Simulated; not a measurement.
**SiC (Moissanite): a point defect seen from the nuclei (V on a C site)**

How do the nuclei near a point defect see it? The defect is V on a C site in SiC (Moissanite) (cell charge +1), first unrelaxed. The cell is a supercell built from a structure deposited in the COD. Planned: a single point, then a relaxation, then a check of magnetization with ecutrho_ratio, then r2SCAN.

Method: DFT, PBE, plane-wave PAW, default files, scalar-relativistic, as far as a step names no other.

### Step 1. The system as given

The structure is trigonal, space group P3m1 (No. 156). The conventional cell has a = 6.152 Å, b = 6.152 Å, c = 10.096 Å, α = 90.00°, β = 90.00°, γ = 120.00°. Around Si (site symmetry 3m) lie 3 C at 1.87 Å and 1 V at 1.94 Å. Si (site symmetry 3m) has 4 C at 1.87 to 1.94 Å as nearest neighbours. Around Si (site symmetry m) lie 4 C at 1.87 to 1.94 Å. Around Si (site symmetry m) lie 3 C at 1.87 to 1.94 Å and 1 V at 1.87 Å. Only part of the 16 independent sites is listed.

Structure file:

```
Si V C
1.0
     6.15200    0.00000    0.00000
    -3.07600    5.32779    0.00000
     0.00000    0.00000   10.09600
Si V C
16 1 15
Cartesian
  0.0000 1.7759 0.0000
  0.0000 1.7759 5.0480
  -1.5380 4.4398 0.0000
  -1.5380 4.4398 5.0480
  3.0760 1.7759 0.0000
  3.0760 1.7759 5.0480
  1.5380 4.4398 0.0000
  1.5380 4.4398 5.0480
  1.5380 0.8880 2.5240
  1.5380 0.8880 7.5720
  0.0000 3.5519 2.5240
  0.0000 3.5519 7.5720
  4.6140 0.8880 2.5240
  4.6140 0.8880 7.5720
  3.0760 3.5519 2.5240
  3.0760 3.5519 7.5720
  0.0000 1.7759 1.9435
  0.0000 1.7759 6.9915
  -1.5380 4.4398 1.9435
  -1.5380 4.4398 6.9915
  3.0760 1.7759 1.9435
  3.0760 1.7759 6.9915
  1.5380 4.4398 1.9435
  1.5380 4.4398 6.9915
  1.5380 0.8880 4.4675
  1.5380 0.8880 9.5155
  0.0000 3.5519 4.4675
  0.0000 3.5519 9.5155
  4.6140 0.8880 4.4675
  4.6140 0.8880 9.5155
  3.0760 3.5519 4.4675
  3.0760 3.5519 9.5155
```

Atom 17 of the input is the impurity.

### Step 2. First run, atoms as given

input.yaml reads:

```yaml
crystal:
  lattice:
    - [6.152, 0.0, 0.0]
    - [-3.076, 5.327788284, 0.0]
    - [0.0, 0.0, 10.096]
  atoms:
    - { symbol: Si, position: [0.1666666666, 0.3333333334, 0.0] }
    - { symbol: Si, position: [0.1666666666, 0.3333333334, 0.5] }
    - { symbol: Si, position: [0.1666666666, 0.8333333334, 0.0] }
    - { symbol: Si, position: [0.1666666666, 0.8333333334, 0.5] }
    - { symbol: Si, position: [0.6666666666, 0.3333333334, 0.0] }
    - { symbol: Si, position: [0.6666666666, 0.3333333334, 0.5] }
    - { symbol: Si, position: [0.6666666666, 0.8333333334, 0.0] }
    - { symbol: Si, position: [0.6666666666, 0.8333333334, 0.5] }
    - { symbol: Si, position: [0.3333333334, 0.1666666666, 0.25] }
    - { symbol: Si, position: [0.3333333334, 0.1666666666, 0.75] }
    - { symbol: Si, position: [0.3333333334, 0.6666666666, 0.25] }
    - { symbol: Si, position: [0.3333333334, 0.6666666666, 0.75] }
    - { symbol: Si, position: [0.8333333334, 0.1666666666, 0.25] }
    - { symbol: Si, position: [0.8333333334, 0.1666666666, 0.75] }
    - { symbol: Si, position: [0.8333333334, 0.6666666666, 0.25] }
    - { symbol: Si, position: [0.8333333334, 0.6666666666, 0.75] }
    - { symbol: V, position: [0.1666666666, 0.3333333334, 0.1925] }
    - { symbol: C, position: [0.1666666666, 0.3333333334, 0.6925] }
    - { symbol: C, position: [0.1666666666, 0.8333333334, 0.1925] }
    - { symbol: C, position: [0.1666666666, 0.8333333334, 0.6925] }
    - { symbol: C, position: [0.6666666666, 0.3333333334, 0.1925] }
    - { symbol: C, position: [0.6666666666, 0.3333333334, 0.6925] }
    - { symbol: C, position: [0.6666666666, 0.8333333334, 0.1925] }
    - { symbol: C, position: [0.6666666666, 0.8333333334, 0.6925] }
    - { symbol: C, position: [0.3333333334, 0.1666666666, 0.4425] }
    - { symbol: C, position: [0.3333333334, 0.1666666666, 0.9425] }
    - { symbol: C, position: [0.3333333334, 0.6666666666, 0.4425] }
    - { symbol: C, position: [0.3333333334, 0.6666666666, 0.9425] }
    - { symbol: C, position: [0.8333333334, 0.1666666666, 0.4425] }
    - { symbol: C, position: [0.8333333334, 0.1666666666, 0.9425] }
    - { symbol: C, position: [0.8333333334, 0.6666666666, 0.4425] }
    - { symbol: C, position: [0.8333333334, 0.6666666666, 0.9425] }
total_charge: 1
kpoints:
  mp_grid: { grid: [4, 4, 2] }
scf:
  occupations: { method: fermi_dirac, width: 0.01 }
hamiltonian:
  xc: pbe
  pseudopotentials: { kind: paw }
output:
  forces: true
  stress: true
  populations: true
  efg: { quadrupole_moments_barn: { V: -0.052 }, contact_densities: true }
```

On the command line:

```console
$ dft run input.yaml --threads 1 --pin off --max-ram 3072MiB --backend cpu --events-out ev --progress --plain --runs-dir out
```

Standard output:

```text
Warning: RAYON_NUM_THREADS=1 ignored (pool sized by the plan → 1); use --threads N
Engine: dft, x86_64-unknown-linux-gnu
Pseudopotentials: kind: paw
Pseudopotential: Si, paw, valence charge 4, recommended cutoff 420 eV (normal), Si.paw
Pseudopotential: V, paw, valence charge 13, recommended cutoff 420 eV (normal), V.paw
Pseudopotential: C, paw, valence charge 4, recommended cutoff 420 eV (normal), C.paw
Functional definition: PBE
  parameter kappa = 0.804
  parameter beta = 0.06672455060314922
  exchange = pbe_x(kappa = kappa, mu = beta*pi^2/3)
  correlation = pbe_c(beta = beta)
Crystal: 32 atoms, lattice volume = 330.912 Å³
Basis set: ecut = 420 eV, 6459 PW (Γ), exchange–correlation on 90×90×144 points (8 copies of the dense FFT grid, shifted against one another)
Bands: 100, of which v1, the nominal top of the filled ones, is band 68 counted from 1 (67 counted from 0)
Symmetry: 6 space group operations
Space group: P3m1 (ITA 156), of the structure as read, at distance tolerance 6.9e-5 Å
k-points: 8 of 32 (time reversal used)
Non-local potential: Si, projectors of the file, l = 0: 2, l = 1: 2, l = 2: 2
Non-local potential: V, projectors of the file, l = 0: 3, l = 1: 2, l = 2: 3, l = 3: 1
Non-local potential: C, projectors of the file, l = 0: 2, l = 1: 2, l = 2: 1
PAW form: soft (Blöchl's): semilocal exchange-correlation on the pseudo side does not see the compensation charge
PAW one-centre angular grid: Si, 110 points (default); XC on 64 Gauss nodes
PAW one-centre angular grid: V, 590 points (default); XC on 64 Gauss nodes
PAW one-centre angular grid: C, 110 points (default); XC on 64 Gauss nodes
Initial density: superposition of atomic densities (neutral atoms scaled as one to the charged cell's electrons: chi_scale 0, normalization atom), corrected by the library's trained network
Initial wavefunctions: pseudopotential atomic-orbital guess
Functional: x = pbe(κ = 0.804, μ = 0.2195149727645171), c = pbe(β = 0.06672455060314922)
SCF iter   1: F=—  HF=-16849.912070 eV  |F-HF|=—  |Δ(HF+E_count)|=         —  Δρ=1.56e-2  dr2=1.37e0  ethr=1.77e-3  ⟨swp⟩=6.0  Hψ=3609  notcnv=0  defer=80
preconditioner: auto → Resta (q_TF=auto, 2.352 Å⁻¹)  ε∞=5.3  [insulator: Δε(μ)=0.080 eV  Ē_g=11.157 eV  σ=0.010 eV  W_gap=0.96  n_scr=66 (ndim 8)  ℏωp=23.1 eV  f_vac=0.000  D(μ)=1.53/eV (n_scr^D=2)  ε∞_Penn≈5.3]
SCF iter   2: F=—  HF=-16849.717298 eV  |F-HF|=—  |Δ(HF+E_count)|=   1.95e-1  Δρ=8.45e-3  dr2=4.86e-1  ethr=1.00e-3  ⟨swp⟩=2.0  Hψ=961  notcnv=0  defer=140
SCF iter   3: F=—  HF=-16849.639506 eV  |F-HF|=—  |Δ(HF+E_count)|=   7.78e-2  Δρ=1.28e-3  dr2=1.34e-2  ethr=3.58e-4  ⟨swp⟩=3.0  Hψ=988  notcnv=0  defer=197
SCF iter   4: F=—  HF=-16849.637585 eV  |F-HF|=—  |Δ(HF+E_count)|=   1.92e-3  Δρ=3.32e-4  dr2=3.63e-4  ethr=9.82e-6  ⟨swp⟩=3.1  Hψ=1097  notcnv=0  defer=203
SCF iter   5: F=—  HF=-16849.637571 eV  |F-HF|=—  |Δ(HF+E_count)|=   1.44e-5  Δρ=8.53e-5  dr2=3.15e-5  ethr=2.67e-7  ⟨swp⟩=2.0  Hψ=1139  notcnv=0  defer=203
SCF iter   6: F=—  HF=-16849.637706 eV  |F-HF|=—  |Δ(HF+E_count)|=   1.35e-4  Δρ=2.17e-5  dr2=2.33e-6  ethr=2.32e-8  ⟨swp⟩=2.1  Hψ=939  notcnv=0  defer=203
SCF iter   7: F=-16849.637706 eV  HF=-16849.637706 eV  |F-HF|=6.34e-9  |Δ(HF+E_count)|=   3.08e-8  Δρ=5.86e-6  dr2=9.67e-8  ethr=7.35e-11  ⟨swp⟩=12.2  Hψ=4986  notcnv=0
SCF 1 converged in 7 iterations: F = -16849.637706 eV  dr2 = 9.67e-8
SCF converged after 7 iterations
Free energy (F): -16849.637706 eV
Harris-Foulkes:  -16849.637706 eV  (|F-HF|=6.34e-9)
Internal energy: -16849.637274 eV  (E = F + TS)
E sigma→0 (E₀):  -16849.637490 eV
Entropy (-TS):   -0.000432 eV (-0.013 meV/atom)
Fermi energy:    10.224260 eV
--- Per-component energies (eV) ---
  E_band       = 286.993220
  E_kinetic    = 2428.630081
  E_local      = -3437.210319  (includes V_loc(G=0)·N_el)
  E_nonlocal   = 783.814275
  E_hartree    = 1359.633495
  E_xc         = -1766.166380
  E_vxc        = -1849.846833  (∫ρ·V_xc dr)
  E_paw        = -10818.835393  (= ΣΔE_a)
  E_vpaw       = -357.671822  (= ΣTr[D̂ρ^β])
  E_aug_tail   = 0.000503  (compensation charges beyond the density's cutoff)
  E_ewald      = -5399.503536
  E_smearing   = -0.000432  (= −TS)
  E_closure    = -0.000000  (closes the sum)
  E_deformation_potential = 18.832157  (in the stress; not in F)
  Σ components = -16849.637706   (vs F -16849.637706, Δ=0.00e0)
--- Forces (eV/Å), atoms counted from 1 ---
  atom   1  Si     0.00000000    -0.00000000    -9.57880858
  atom   2  Si     0.00000000    -0.00000000     1.15334842
  atom   3  Si    -0.13994998    -0.08080016     0.50251524
  atom   4  Si    -0.26474757    -0.15285208     0.64642337
  atom   5  Si    -0.00000000     0.16160032     0.50251524
  atom   6  Si     0.00000000     0.30570416     0.64642337
  atom   7  Si     0.13994998    -0.08080016     0.50251524
  atom   8  Si     0.26474757    -0.15285208     0.64642337
  atom   9  Si    10.41620266    -6.01379741     5.02328507
  atom  10  Si    -0.17953158     0.10365261     0.39189396
  atom  11  Si     0.00000000    12.02759482     5.02328507
  atom  12  Si     0.00000000    -0.20730522     0.39189396
  atom  13  Si   -10.41620266    -6.01379741     5.02328507
  atom  14  Si     0.17953158     0.10365261     0.39189396
  atom  15  Si     0.00000000     0.00000000     1.13918372
  atom  16  Si    -0.00000000     0.00000000     0.67416890
  atom  17  V     -0.00000000    -0.00000000    -2.84694461
  atom  18  C      0.00000000    -0.00000000    -0.76070024
  atom  19  C     -0.57350375    -0.33111254    -1.17603355
  atom  20  C      0.06527688     0.03768762    -0.61410557
  atom  21  C     -0.00000000     0.66222509    -1.17603355
  atom  22  C      0.00000000    -0.07537525    -0.61410557
  atom  23  C      0.57350375    -0.33111254    -1.17603355
  atom  24  C     -0.06527688     0.03768762    -0.61410557
  atom  25  C     -0.06100727     0.03522257    -0.46219226
  atom  26  C      0.44514211    -0.25700291    -0.42791062
  atom  27  C      0.00000000    -0.07044513    -0.46219226
  atom  28  C     -0.00000000     0.51400583    -0.42791062
  atom  29  C      0.06100727     0.03522257    -0.46219226
  atom  30  C     -0.44514211    -0.25700291    -0.42791062
  atom  31  C      0.00000000     0.00000000    -0.83563876
  atom  32  C      0.00000000     0.00000000    -0.59605863
  max |Σ_I F_I| component: 1.77e-4 eV/Å
--- Stress (GPa, compression-positive) ---
       25.266141       0.000000       0.000000
        0.000000      25.266141      -0.000000
        0.000000      -0.000000      16.554740
  P = ⅓ Tr σ = 22.3623 GPa (223.623 kbar)
--- PAW observables at the nuclei: V_zz in 10²¹ V/m², potentials from the cell's mean, atoms counted from 1 ---
  atom   1  Si V_zz =    -4.170277   η = 0.0000   by run symmetry: allowed
            electrostatic potential = -1364.127852 V   contact ρ = 12810.681627 e/Å³
  atom   2  Si V_zz =    +1.384775   η = 0.0000   by run symmetry: allowed
            electrostatic potential = -1362.630546 V   contact ρ = 12806.932961 e/Å³
  atom   3  Si V_zz =    +2.014684   η = 0.1323   by run symmetry: allowed
            electrostatic potential = -1362.663890 V   contact ρ = 12807.111139 e/Å³
  atom   4  Si V_zz =    +1.567462   η = 0.3844   by run symmetry: allowed
            electrostatic potential = -1362.621367 V   contact ρ = 12807.016772 e/Å³
  atom   5  Si V_zz =    +2.014684   η = 0.1323   by run symmetry: allowed
            electrostatic potential = -1362.663890 V   contact ρ = 12807.111140 e/Å³
  atom   6  Si V_zz =    +1.567462   η = 0.3844   by run symmetry: allowed
            electrostatic potential = -1362.621367 V   contact ρ = 12807.016773 e/Å³
  atom   7  Si V_zz =    +2.014684   η = 0.1323   by run symmetry: allowed
            electrostatic potential = -1362.663890 V   contact ρ = 12807.111139 e/Å³
  atom   8  Si V_zz =    +1.567462   η = 0.3844   by run symmetry: allowed
            electrostatic potential = -1362.621367 V   contact ρ = 12807.016772 e/Å³
  atom   9  Si V_zz =    -2.288464   η = 0.9085   by run symmetry: allowed
            electrostatic potential = -1363.760224 V   contact ρ = 12812.866925 e/Å³
  atom  10  Si V_zz =    +2.406795   η = 0.0740   by run symmetry: allowed
            electrostatic potential = -1362.711361 V   contact ρ = 12807.133054 e/Å³
  atom  11  Si V_zz =    -2.288464   η = 0.9085   by run symmetry: allowed
            electrostatic potential = -1363.760224 V   contact ρ = 12812.866926 e/Å³
  atom  12  Si V_zz =    +2.406795   η = 0.0740   by run symmetry: allowed
            electrostatic potential = -1362.711361 V   contact ρ = 12807.133054 e/Å³
  atom  13  Si V_zz =    -2.288464   η = 0.9085   by run symmetry: allowed
            electrostatic potential = -1363.760224 V   contact ρ = 12812.866925 e/Å³
  atom  14  Si V_zz =    +2.406795   η = 0.0740   by run symmetry: allowed
            electrostatic potential = -1362.711361 V   contact ρ = 12807.133054 e/Å³
  atom  15  Si V_zz =    +1.009996   η = 0.0000   by run symmetry: allowed
            electrostatic potential = -1362.564353 V   contact ρ = 12807.334238 e/Å³
  atom  16  Si V_zz =    +1.654639   η = 0.0000   by run symmetry: allowed
            electrostatic potential = -1362.766695 V   contact ρ = 12806.965255 e/Å³
  atom  17  V  V_zz =    +1.149270   η = 0.0000   by run symmetry: allowed   C_q = -1.4450 MHz
            electrostatic potential = -2694.555058 V   contact ρ = 66023.909267 e/Å³
  atom  18  C  V_zz =    +0.254344   η = 0.0000   by run symmetry: allowed
            electrostatic potential = -419.343547 V   contact ρ = 866.881744 e/Å³
  atom  19  C  V_zz =    +1.951095   η = 0.1844   by run symmetry: allowed
            electrostatic potential = -418.749102 V   contact ρ = 867.830317 e/Å³
  atom  20  C  V_zz =    +0.608529   η = 0.1837   by run symmetry: allowed
            electrostatic potential = -419.213479 V   contact ρ = 866.992523 e/Å³
  atom  21  C  V_zz =    +1.951095   η = 0.1844   by run symmetry: allowed
            electrostatic potential = -418.749102 V   contact ρ = 867.830317 e/Å³
  atom  22  C  V_zz =    +0.608529   η = 0.1837   by run symmetry: allowed
            electrostatic potential = -419.213479 V   contact ρ = 866.992523 e/Å³
  atom  23  C  V_zz =    +1.951095   η = 0.1844   by run symmetry: allowed
            electrostatic potential = -418.749102 V   contact ρ = 867.830317 e/Å³
  atom  24  C  V_zz =    +0.608529   η = 0.1837   by run symmetry: allowed
            electrostatic potential = -419.213479 V   contact ρ = 866.992523 e/Å³
  atom  25  C  V_zz =    +1.338219   η = 0.1504   by run symmetry: allowed
            electrostatic potential = -418.945338 V   contact ρ = 867.282416 e/Å³
  atom  26  C  V_zz =    +1.201082   η = 0.1584   by run symmetry: allowed
            electrostatic potential = -419.007202 V   contact ρ = 867.290516 e/Å³
  atom  27  C  V_zz =    +1.338219   η = 0.1504   by run symmetry: allowed
            electrostatic potential = -418.945338 V   contact ρ = 867.282416 e/Å³
  atom  28  C  V_zz =    +1.201082   η = 0.1584   by run symmetry: allowed
            electrostatic potential = -419.007202 V   contact ρ = 867.290516 e/Å³
  atom  29  C  V_zz =    +1.338219   η = 0.1504   by run symmetry: allowed
            electrostatic potential = -418.945338 V   contact ρ = 867.282416 e/Å³
  atom  30  C  V_zz =    +1.201082   η = 0.1584   by run symmetry: allowed
            electrostatic potential = -419.007202 V   contact ρ = 867.290516 e/Å³
  atom  31  C  V_zz =    +0.302356   η = 0.0000   by run symmetry: allowed
            electrostatic potential = -419.229123 V   contact ρ = 866.910605 e/Å³
  atom  32  C  V_zz =    +0.278771   η = 0.0000   by run symmetry: allowed
            electrostatic potential = -419.244262 V   contact ρ = 866.901436 e/Å³
--- Band table (eV; the first three rows and the last of 8) ---
  k-point 0: bands = ["-51.7525", "-26.0817", "-26.0817", "-26.0378", "-5.3486", "-4.2474", "-4.1019", "-2.2043", "-2.2043", "-2.0742", "-1.7158", "-1.3537", "-1.3537", "-1.3401", "-1.3401", "-1.1732", "-0.7384", "-0.6797", "-0.6797", "1.5451", "1.7349", "1.8281", "1.8281", "1.9311", "1.9893", "2.0778", "2.0778", "2.4606", "2.4606", "3.3894", "3.8908", "3.8908", "4.7318", "4.7318", "5.0785", "5.2279", "6.0289", "6.6068", "6.6740", "6.6740", "6.8894", "6.9390", "6.9390", "7.3780", "7.4667", "7.5188", "7.5188", "7.5431", "7.7207", "7.7207", "7.8718", "7.8718", "8.0674", "8.0674", "8.1886", "8.6263", "8.6263", "8.7099", "8.9511", "8.9511", "9.1283", "9.1283", "9.2524", "9.2524", "9.4681", "9.8867", "9.9027", "9.9027", "10.3128", "10.3128", "12.3184", "13.2157", "13.2224", "13.2224", "13.3170", "13.3170", "13.5569", "13.9691", "13.9691", "14.1293", "14.7320", "14.7320", "15.1863", "15.2719", "15.2719", "15.2830", "15.7095", "15.7095", "15.7410", "15.8266", "15.9254", "15.9254", "16.0384", "16.9624", "16.9624", "16.9705", "17.1384", "17.2548", "17.2548", "17.4509"]
[... 3 lines left out ...]
--- Löwdin populations: 32 sites ---
  site symbol       q [e]
     0     Si      3.1578
     1     Si      2.9077
     2     Si      2.8981
     3     Si      2.8960
     4     Si      2.8981
     5     Si      2.8960
     6     Si      2.8981
     7     Si      2.8960
     8     Si      3.1452
     9     Si      2.8948
    10     Si      3.1452
    11     Si      2.8948
    12     Si      3.1452
    13     Si      2.8948
    14     Si      2.8904
    15     Si      2.8984
    16      V     13.0985
    17      C      4.9839
    18      C      4.9162
    19      C      4.9689
    20      C      4.9162
    21      C      4.9689
    22      C      4.9162
    23      C      4.9689
    24      C      4.9330
    25      C      4.9418
    26      C      4.9330
    27      C      4.9418
    28      C      4.9330
    29      C      4.9418
    30      C      4.9791
    31      C      4.9798
  spilling = 0.009724 (of n_electrons = 136.000000)
```

Run time: 28 s. Hardware: 1 thread of Intel Xeon Platinum 8488C (Sapphire Rapids), shared host; peak memory 0.81 GiB.

The run ends with no gap over 0.1 eV on the mesh, largest force 13.034 eV/Å, pressure 22.4 GPa.

The printed gradients, by site: 12 of 16, those nearest the defect, the farthest of each element and the two largest gradients.

| site | atoms | distance from the defect (Å) | V_zz (10²¹ V/m²) | η | C_Q (MHz) |
| --- | --- | --- | --- | --- | --- |
| V | 17 | 0.00 | 1.15 | 0.00 | -1.45 (⁵¹V) |
| Si9 | 9, 11, 13 | 1.87 | -2.29 | 0.91 | – |
| Si1 | 1 | 1.94 | -4.17 | 0.00 | – |
| C19 | 19, 21, 23 | 3.08 | 1.95 | 0.18 | – |
| C25 | 25, 27, 29 | 3.09 | 1.34 | 0.15 | – |
| C26 | 26, 28, 30 | 3.09 | 1.20 | 0.16 | – |
| Si2 | 2 | 3.10 | 1.38 | 0.00 | – |
| Si15 | 15 | 3.60 | 1.01 | 0.00 | – |
| Si3 | 3, 5, 7 | 3.64 | 2.01 | 0.13 | – |
| Si10 | 10, 12, 14 | 4.81 | 2.41 | 0.07 | – |
| Si16 | 16 | 5.71 | 1.65 | 0.00 | – |
| C20 | 20, 22, 24 | 5.91 | 0.61 | 0.18 | – |

V_zz is the principal component of the electric field gradient with the largest magnitude, η = (V_xx − V_yy)/V_zz and C_Q = eQV_zz/h. Nuclear quadrupole moments: year-2017 set (Pyykkö). A dash under C_Q marks elements without a common quadrupolar isotope.

Direction of the V_zz axis (Cartesian unit vector):

| site | atom | x | y | z |
| --- | --- | --- | --- | --- |
| Si1 | 1 | 0.00 | 0.00 | 1.00 |
| Si2 | 2 | 0.00 | 0.00 | 1.00 |
| Si3 | 3 | -0.03 | -0.02 | 1.00 |
| Si4 | 4 | -0.09 | -0.05 | 0.99 |
| Si10 | 10 | -0.06 | 0.03 | 1.00 |
| Si15 | 15 | 0.00 | 0.00 | 1.00 |
| Si16 | 16 | 0.00 | 0.00 | 1.00 |
| V | 17 | 0.00 | 0.00 | 1.00 |
| C18 | 18 | 0.00 | 0.00 | 1.00 |

[end of part 1 of 4]
